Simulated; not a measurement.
This run on Hf2Hg needs a look.

run.py

```python
import json

import ase.io
import numpy as np
import spglib
from ase.calculators.calculator import CalculationFailed, Calculator
from ase.stress import full_3x3_to_voigt_6_stress
from ase.units import GPa

import dft as az

class DftCalculator(Calculator):
    implemented_properties = ["energy", "free_energy", "forces", "stress", "magmom"]

    def calculate(self, atoms, properties, system_changes):
        super().calculate(atoms, properties, system_changes)
        structure = atoms.copy()
        structure.set_constraint()
        structure.set_momenta(None)
        structure.set_masses(None)
        outcome = (
            az.Crystal.from_ase(structure)
            .calculation()
            .basis(xc_grid=2)
            .kpoints(11, 11, 11)
            .functional("pbesol", dispersion="d3bjatm")
            .pseudopotentials(kind="paw_fr")
            .hubbard("Hg", "f", u_eff=30.0)
            .spin("noncollinear", soc=True)
            .scf(max_iterations=80, tolerance=2e-10)
            .occupations(method="cold", width=0.01)
            .forces()
            .stress()
            .run(threads=2)
        )
        if not outcome.report["converged"]:
            raise CalculationFailed("SCF not converged")
        report = outcome.report
        self.results = {
            "free_energy": report["lagrangian_ev"],
            "energy": report["lagrangian_ev"],
            "forces": np.array(report["forces_ev_ang"]),
            "stress": -GPa * full_3x3_to_voigt_6_stress(report["stress_gpa"]),
            "magmom": report["magnetization_mub"],
        }

np.set_printoptions(precision=5, suppress=True, linewidth=110)
atoms = ase.io.read("Hf2Hg.cif")
cell, frac, numbers = spglib.find_primitive((atoms.cell[:], atoms.get_scaled_positions(), atoms.numbers), symprec=1e-5)
atoms = ase.Atoms(numbers, cell=cell, scaled_positions=frac, pbc=True)
atoms.calc = DftCalculator()
print(f"free energy {atoms.get_potential_energy():.6f} eV")
print("forces (eV/A)", atoms.get_forces(), sep="\n")
print("stress (GPa, Voigt, tension positive)", atoms.get_stress() / GPa, sep="\n")
print(f"moment {atoms.get_magnetic_moment():.4f} muB")
```

Hf2Hg.cif

```cif
data_Hf2Hg
_cell_length_a 3.33008193
_cell_length_b 3.33008193
_cell_length_c 11.60310602
_cell_angle_alpha 90.00000000
_cell_angle_beta 90.00000000
_cell_angle_gamma 90.00000000
_space_group_name_H-M_alt 'I4/mmm'
_space_group_name_Hall '-I 4 2'
_space_group_IT_number 139
loop_
_space_group_symop_operation_xyz
'x,y,z'
'-x,-y,-z'
'-y,x,z'
'y,-x,-z'
'-x,-y,z'
'x,y,-z'
'y,-x,z'
'-y,x,-z'
'x,-y,-z'
'-x,y,z'
'-y,-x,-z'
'y,x,z'
'-x,y,-z'
'x,-y,z'
'y,x,-z'
'-y,-x,z'
'x+1/2,y+1/2,z+1/2'
'-x+1/2,-y+1/2,-z+1/2'
'-y+1/2,x+1/2,z+1/2'
'y+1/2,-x+1/2,-z+1/2'
'-x+1/2,-y+1/2,z+1/2'
'x+1/2,y+1/2,-z+1/2'
'y+1/2,-x+1/2,z+1/2'
'-y+1/2,x+1/2,-z+1/2'
'x+1/2,-y+1/2,-z+1/2'
'-x+1/2,y+1/2,z+1/2'
'-y+1/2,-x+1/2,-z+1/2'
'y+1/2,x+1/2,z+1/2'
'-x+1/2,y+1/2,-z+1/2'
'x+1/2,-y+1/2,z+1/2'
'y+1/2,x+1/2,-z+1/2'
'-y+1/2,-x+1/2,z+1/2'
loop_
_atom_site_label
_atom_site_type_symbol
_atom_site_symmetry_multiplicity
_atom_site_Wyckoff_symbol
_atom_site_fract_x
_atom_site_fract_y
_atom_site_fract_z
_atom_site_occupancy
Hg1 Hg 2 a 0.0000000000 0.0000000000 0.0000000000 1
Hf1 Hf 4 e 0.0000000000 0.0000000000 0.3342651800 1
```

Potentials or basis: built-in PAW.

The run is started by

```bash
$ python run.py
```

Output:

```text
Traceback (most recent call last):
  File "run.py", line 54, in <module>
  File "run.py", line 35, in calculate
  [frames inside libraries left out]
dft.RefusalError: inconsistent input (hamiltonian.hubbard.sites[].l, hamiltonian.hubbard.sites[].shell): hamiltonian.hubbard: the Hg pseudopotential carries no l=3 pseudo-atomic shell — pick an l its table provides
```

Problem. What happened, and what is wrong with the input?

Solution. The input was rejected before any iteration. The input holds a flaw that was put in on purpose: a U on a shell that isn't there (hamiltonian.hubbard = {"sites": [{"species": "Hg", "l": "f", "u_eff": 30.0}]}).

Timing: the run behind this (3 atoms in its input) lasted 1.8 s of wall time on 2 threads of Arm Neoverse N1. The host was shared with other jobs. The program was a development build.
